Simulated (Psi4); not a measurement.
# AgI (SMILES [Ag][I]): MP3/LANL2DZ (core potential, Cartesian functions)

Aim: the adiabatic ionisation energy of AgI at MP3/LANL2DZ (core potential, Cartesian functions), from 2 runs. 

Program for the calculation: Psi4 1.11.

2 further runs of the same task are left out: 1 that didn't finish, 1 set aside as unsound or not needed.

**The experiment to reproduce.**

From Huber and Herzberg, Constants of Diatomic Molecules, for the gas: bond length 2.54462 Å.

The runs below are set against these values where they give the same quantity.

### Step 1. The structure to begin with

AgI: 2 atoms, total charge 0, spin state singlet. SMILES: `[Ag][I]`. The bond length is the measured one. The run starts from this shape.

Bond lengths: Ag1–I2 2.545 Å.

### Step 2. A structure relaxation at MP3/LANL2DZ (core potential, Cartesian functions)

File calc.in:

```
memory 1600 MB

molecule system {
  0 1
  Ag     0.00000000     0.00000000     0.00000000
  I      0.00000000     0.00000000     4.80863678
  units au
  symmetry c1
}

set globals {
  basis LANL2DZ
  scf_type pk
  mp_type conv
  geom_maxiter 40
}

e_tot = optimize("mp3")
print_variables()
```

Run with:

```console
psi4 -i calc.in -o calc.out -n 1
```

calc.out:

```text
[...]
    !!!  WARNING: ECP capability is in beta. Please check occupations closely.  !!!
[...]
  Running in c1 symmetry.
[...]
  Nuclear repulsion =   27.658566467979313
[...]
  Multiplicity = 1
[...]
  Nalpha       = 13
  Nbeta        = 13
[...]
    Number of basis functions: 32
[...]
   @RHF iter   1:  -156.04911082713360   -1.03499e+00   6.94300e-03 DIIS/ADIIS
[...]
	SCS-MP2 Total Energy (a.u.)        :  -156.20542222121659
	SOS-MP2 Total Energy (a.u.)        :  -156.20127730223663
[...]
    !!!  WARNING: ECP capability is in beta. Please check occupations closely.  !!!
[...]
   @RHF iter   9:  -156.11230825014414   -8.52651e-14   6.13928e-11 DIIS
[...]
    Orbital Energies [Eh]
    ---------------------
    Doubly Occupied:
       1A     -4.261557     2A     -2.765337     3A     -2.762296
       4A     -2.762296     5A     -0.806819     6A     -0.579854
       7A     -0.579854     8A     -0.579151     9A     -0.574894
      10A     -0.574894    11A     -0.343818    12A     -0.319210
      13A     -0.319210
[...]
  @RHF Final Energy:  -156.11230825014414
   => Energetics <=
    Nuclear Repulsion Energy =             26.3264037332834846
    One-Electron Energy =                -330.4190403297174612
    Two-Electron Energy =                 147.9803283462898378
    Total Energy =                       -156.1123082501441388
[...]
 Multipole Moments:
 ------------------------------------------------------------------------------------
     Multipole            Electronic (a.u.)      Nuclear  (a.u.)        Total (a.u.)
 ------------------------------------------------------------------------------------
 L = 1.  Multiply by 2.5417464519 to convert [e a0] to [Debye]
 Dipole X            :          0.0000000            0.0000000            0.0000000
 Dipole Y            :          0.0000000            0.0000000            0.0000000
 Dipole Z            :         32.9133676          -35.9294634           -3.0160958
 Magnitude           :                                                    3.0160958
[...]
	SOS-PI-MP2 Total Energy (a.u.)     :  -156.21124686053568
[...]
	MP2 Total Energy (a.u.)            :  -156.21610586742813
[...]
	SCS-MP3 Total Energy (a.u.)        :  -156.20719527537673
[...]
	MP3 Total Energy (a.u.)            :  -156.21226630053417
[...]
    Final optimized geometry and variables:
    Molecular point group: c1
    Full point group: C_inf_v
    Geometry (in Bohr), charge = 0, multiplicity = 1:
    AG           0.000000000000     0.000000000000    -2.742046143091
    I            0.000000000000     0.000000000000     2.309916189002
  Variable Map:
  ----------------------------------------------------------------------------
  "CURRENT CORRELATION ENERGY"             =>      -0.099958050390
  "CURRENT ENERGY"                         =>    -156.212266300534
  "CURRENT REFERENCE ENERGY"               =>    -156.112308250144
  "DD SOLVATION ENERGY"                    =>       0.000000000000
  "HF KINETIC ENERGY"                      =>      57.864888425399
  "HF POTENTIAL ENERGY"                    =>    -213.977196675543
[...]
```

The script printed:

```text
Optimizer: Optimization complete!
```

It took 6.3 s on 1 thread of Intel Xeon at 2.60GHz (Ice Lake), shared host; peak memory 0.23 GiB.

Steps, from the record of the run:

```csv
step,energy from the first frame kept (eV),largest force (eV/Å)
0,0.0000,1.4618
1,-0.0699,0.2719
2,-0.0744,0.0677
3,-0.0747,0.0197
4,-0.0748,0.0059
```

After the run. Bond lengths: Ag1–I2 2.673 Å.

### Step 3. The doublet cation

File calc.py:

```python
import psi4

psi4.set_memory(1600000000)
psi4.set_num_threads(1)
psi4.set_output_file('output.dat', False)

mol = psi4.geometry("""
1 2
Ag
I 1 2.544621
symmetry c1
""")

psi4.set_options({
    'basis': 'LANL2DZ',
    'reference': 'uhf',
    'scf_type': 'pk',
    'mp_type': 'conv',
    'geom_maxiter': 40,
})

e_tot, wfn = psi4.optimize('mp3', return_wfn=True)
print(f'mp3 energy: {e_tot:.10f} Eh')
mol.save_xyz_file('final.xyz', False)
```

Run with:

```console
python calc.py
```

output.dat (excerpt; [...] marks lines left out):

```text
[...]
    !!!  WARNING: ECP capability is in beta. Please check occupations closely.  !!!
[...]
  Running in c1 symmetry.
[...]
  Nuclear repulsion =   27.658566450214000
[...]
  Multiplicity = 2
[...]
  Nalpha       = 13
  Nbeta        = 12
[...]
    Number of basis functions: 32
[...]
   @UHF iter   1:  -155.78634968118234   -8.11077e-01   4.21043e-03 DIIS/ADIIS
[...]
	SCS-MP2 Total Energy (a.u.)        :  -155.90043537002572
	SOS-MP2 Total Energy (a.u.)        :  -155.89669306655372
[...]
    !!!  WARNING: ECP capability is in beta. Please check occupations closely.  !!!
[...]
   @UHF iter  13:  -155.83356649235526   -2.84217e-14   1.87004e-11 DIIS
[...]
   @S^2 Observed:                7.526950241E-01
[...]
  @UHF Final Energy:  -155.83356649235526
   => Energetics <=
    Nuclear Repulsion Energy =             24.4189786377855818
    One-Electron Energy =                -320.8873452755666449
    Two-Electron Energy =                 140.6348001454257997
    Total Energy =                       -155.8335664923552599
  UHF NO Occupations:
  HONO-2 :   11  A 1.9998405
  HONO-1 :   12  A 1.9989253
[...]
 Multipole Moments:
 ------------------------------------------------------------------------------------
     Multipole            Electronic (a.u.)      Nuclear  (a.u.)        Total (a.u.)
 ------------------------------------------------------------------------------------
 L = 1.  Multiply by 2.5417464519 to convert [e a0] to [Debye]
 Dipole X            :          0.0000000            0.0000000            0.0000000
 Dipole Y            :         -0.0000000            0.0000000           -0.0000000
 Dipole Z            :         36.7739214          -38.7360001           -1.9620787
 Magnitude           :                                                    1.9620787
[...]
	SOS-PI-MP2 Total Energy (a.u.)     :  -155.91547985368922
[...]
	MP2 Total Energy (a.u.)            :  -155.91962103786403
[...]
	SCS-MP3 Total Energy (a.u.)        :  -155.91209642139700
[...]
	MP3 Total Energy (a.u.)            :  -155.91616827481133
[...]
    Final optimized geometry and variables:
    Molecular point group: c1
    Full point group: C_inf_v
    Geometry (in Angstrom), charge = 1, multiplicity = 2:
    AG
    I             1    2.882208
[set-up sections that repeat, and orbital energies of the middle runs, are left out above]
```

The script printed:

```text
Optimizer: Optimization complete!
mp3 energy: -155.9161682748 Eh
```

Run time: 6.6 s. Hardware: 1 thread of Intel Xeon at 2.60GHz (Ice Lake), shared host; peak memory 0.23 GiB.

Steps, from the record of the run:

```csv
step,energy from the first frame kept (eV),largest force (eV/Å)
0,0.0000,2.6229
1,-0.3168,0.4019
2,-0.3301,0.1987
3,-0.3351,0.0025
```

After the run. Bond lengths: Ag1–I2 2.882 Å.

### Step 4. Results

At MP3/LANL2DZ (core potential, Cartesian functions):

| quantity | value |
| --- | --- |
| singlet AgI: total energy at the end | -156.21227 Eh |
| singlet AgI: HOMO energy (Hartree–Fock orbitals) | -8.69 eV |
| singlet AgI: LUMO energy (Hartree–Fock orbitals) | -0.71 eV |
| singlet AgI: HOMO–LUMO gap (Hartree–Fock orbitals) | 7.98 eV |
| singlet AgI: correlation energy | -100.0 mEh |
| singlet AgI: bond length | 2.673 Å |
| doublet cation: total energy at the end | -155.91617 Eh |
| doublet cation: HOMO energy (Hartree–Fock orbitals) (highest over α and β) | -15.35 eV |
| doublet cation: LUMO energy (Hartree–Fock orbitals) (lowest over α and β) | -6.74 eV |
| doublet cation: correlation energy | -82.6 mEh |
| doublet cation: bond length | 2.882 Å |
| doublet cation: ⟨S²⟩ of the reference determinant | 0.753 |
| adiabatic ionisation energy (to the doublet cation, no zero-point term) | 8.057 eV |

**Reading.** The adiabatic ionisation energy (to the doublet cation, no zero-point term) is 8.06 eV (777 kJ/mol). The optimisation (singlet AgI) took 5 steps and changed the energy by -0.075 eV. At MP3/LANL2DZ: Experiment gives 2.545 Å for the bond length (Huber and Herzberg, Constants of Diatomic Molecules), so the computed value is 0.129 Å (5 %) too high. The optimisation (doublet cation) took 4 steps and changed the energy by -0.335 eV.
